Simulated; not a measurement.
# ZnSnP2: single points about a listed cell

Nothing is relaxed unless a step says so.

Method: DFT PBE, scalar-relativistic, plane waves, PAW.

## (1) The starting structure

The structure is tetragonal, space group P-4m2 (No. 115). Conventional cell: a = 4.004 Å, b = 4.004 Å, c = 5.623 Å, α = 90.00°, β = 90.00°, γ = 90.00°. Zn (site symmetry -4m2) has 4 P at 2.37 Å as nearest neighbours. Around Sn (site symmetry -4m2) lie 4 P at 2.52 Å. Around P (site symmetry 2mm) lie 2 Zn at 2.37 Å and 2 Sn at 2.52 Å.

Coordinates:

```xyz
4
Lattice="4.0039 0.0000 0.0000 0.0000 4.0039 0.0000 0.0000 0.0000 5.6232" Properties=species:S:1:pos:R:3 pbc="T T T"
Zn    0.0000    0.0000    0.0000
Sn    2.0020    2.0020    2.8116
P     0.0000    2.0020    1.2768
P     2.0020    0.0000    4.3464
```

The structure comes from the Materials Project (structure only).

## (2) A distortion that keeps the symmetry

Against the listed cell: strain xx, yy, zz, yz, xz, xy = +5.6, +5.6, -3.4, +0.0, +0.0, +0.0 %; atoms moved by 0.25 Å root mean square, at most 0.35 Å.

input.yaml reads:

```yaml
crystal:
  lattice:
    - [4.2300422793, 0.0, 0.0]
    - [0.0, 4.2300422793, 0.0]
    - [0.0, 0.0, 5.4346887835]
  atoms:
    - { symbol: Zn, position: [0.0, 0.0, 0.0] }
    - { symbol: Sn, position: [0.5, 0.5, 0.5] }
    - { symbol: P, position: [0.0, 0.5, 0.1641900849] }
    - { symbol: P, position: [0.5, 0.0, 0.8358099151] }
basis:
  ecutwfc: 420
kpoints:
  mp_grid: { grid: [10, 10, 6] }
hamiltonian:
  xc: pbe
scf:
  occupations: { method: gaussian, width: 0.05 }
output:
  forces: true
  stress: true
  eigenvalues: true
  populations: true
```

## (3) A distortion of lower symmetry

input.yaml reads:

```yaml
crystal:
  lattice:
    - [4.0269643749, -0.0471659644, 0.080078038]
    - [-0.0471659644, 4.0269643749, -0.080078038]
    - [0.112463554, -0.112463554, 5.7014523336]
  atoms:
    - { symbol: Zn, position: [-0.0313138845, -0.0313138845, 0.0] }
    - { symbol: Sn, position: [0.4844718746, 0.4844718746, 0.5] }
    - { symbol: P, position: [-0.0182222919, 0.5650643018, 0.1951402332] }
    - { symbol: P, position: [0.5650643018, -0.0182222919, 0.8048597668] }
basis:
  ecutwfc: 420
kpoints:
  mp_grid: { grid: [10, 10, 6] }
hamiltonian:
  xc: pbe
scf:
  occupations: { method: gaussian, width: 0.05 }
output:
  forces: true
  stress: true
  eigenvalues: true
  populations: true
```

## (4) A distortion of lower symmetry

input.yaml reads:

```yaml
crystal:
  lattice:
    - [4.0047026804, 0.040039019, 0.0]
    - [0.040039019, 4.0047026804, 0.0]
    - [0.0, 0.0, 5.6547799587]
  atoms:
    - { symbol: Zn, position: [0.0, 0.0, 0.0] }
    - { symbol: Sn, position: [0.5, 0.5, 0.5] }
    - { symbol: P, position: [0.0, 0.5, 0.2421542232] }
    - { symbol: P, position: [0.5, 0.0, 0.7578457768] }
basis:
  ecutwfc: 420
kpoints:
  mp_grid: { grid: [10, 10, 6] }
hamiltonian:
  xc: pbe
scf:
  occupations: { method: gaussian, width: 0.05 }
output:
  forces: true
  stress: true
  eigenvalues: true
  populations: true
```

## (5) A change within the space group

input.yaml reads:

```yaml
crystal:
  lattice:
    - [3.9367564651, 0.0, 0.0]
    - [0.0, 3.9367564651, 0.0]
    - [0.0, 0.0, 5.866267672]
  atoms:
    - { symbol: Zn, position: [0.0, 0.0, 0.0] }
    - { symbol: Sn, position: [0.5, 0.5, 0.5] }
    - { symbol: P, position: [0.0, 0.5, 0.2647889731] }
    - { symbol: P, position: [0.5, 0.0, 0.7352110269] }
basis:
  ecutwfc: 420
kpoints:
  mp_grid: { grid: [10, 10, 6] }
hamiltonian:
  xc: pbe
scf:
  occupations: { method: gaussian, width: 0.05 }
output:
  forces: true
  stress: true
  eigenvalues: true
```

## (6) A distortion that keeps the symmetry

input.yaml reads:

```yaml
crystal:
  lattice:
    - [4.2578693975, 0.0, 0.0]
    - [0.0, 4.2578693975, 0.0]
    - [0.0, 0.0, 5.4737698685]
  atoms:
    - { symbol: Zn, position: [0.0, 0.0, 0.0] }
    - { symbol: Sn, position: [0.5, 0.5, 0.5] }
    - { symbol: P, position: [0.0, 0.5, 0.2019146679] }
    - { symbol: P, position: [0.5, 0.0, 0.7980853321] }
basis:
  ecutwfc: 420
kpoints:
  mp_grid: { grid: [10, 10, 6] }
hamiltonian:
  xc: pbe
scf:
  occupations: { method: gaussian, width: 0.05 }
output:
  forces: true
  stress: true
  eigenvalues: true
  populations: true
```

## (7) A distortion that keeps the symmetry

input.yaml reads:

```yaml
crystal:
  lattice:
    - [3.8998805286, 0.0, 0.0]
    - [0.0, 3.8998805286, 0.0]
    - [0.0, 0.0, 5.9831735364]
  atoms:
    - { symbol: Zn, position: [0.0, 0.0, 0.0] }
    - { symbol: Sn, position: [0.5, 0.5, 0.5] }
    - { symbol: P, position: [0.0, 0.5, 0.2119745568] }
    - { symbol: P, position: [0.5, 0.0, 0.7880254432] }
basis:
  ecutwfc: 420
kpoints:
  mp_grid: { grid: [10, 10, 6] }
hamiltonian:
  xc: pbe
scf:
  occupations: { method: gaussian, width: 0.05 }
output:
  forces: true
  stress: true
  eigenvalues: true
  populations: true
```

**Question.** What will these runs give? Wanted: for each run, case; energy; pressure; largest force.

As calculated:

```
step                                  case  energy (meV/atom)  pressure (GPa)  largest force (eV/Å)  gap on the mesh (eV)
   2  a distortion that keeps the symmetry               +0.0            -1.6                  2.61                  0.00
   3        a distortion of lower symmetry             +230.7             5.8                  5.79                  0.00
   4        a distortion of lower symmetry             -225.7             2.6                  1.16                  0.57
   5       a change within the space group              -98.6             5.0                  2.78                  0.67
   6  a distortion that keeps the symmetry             -184.3            -4.1                  1.06                  0.10
   7  a distortion that keeps the symmetry             -198.8             1.0                  1.25                  0.03
```

Energies are counted from step 2, with the smearing taken to zero. A gap of 0.00 means none on the mesh at this level.

In words: Among the distorted cells of the listed formula and level the largest force, 5.79 eV/Å, comes in step 3, shared by 2 atoms. Among the distorted cells of the listed formula and level the gap runs from none (metal) to 0.67 eV.

These are semilocal Kohn-Sham gaps, which aren't the measured quantity. Such gaps usually fall short of the measured ones.

Timing: 6 timed runs behind this (PBE single point; inputs of 4 atoms) took 16 to 40 s of wall time each (median 19 s), on one thread (processor not recorded). The program was a development build.
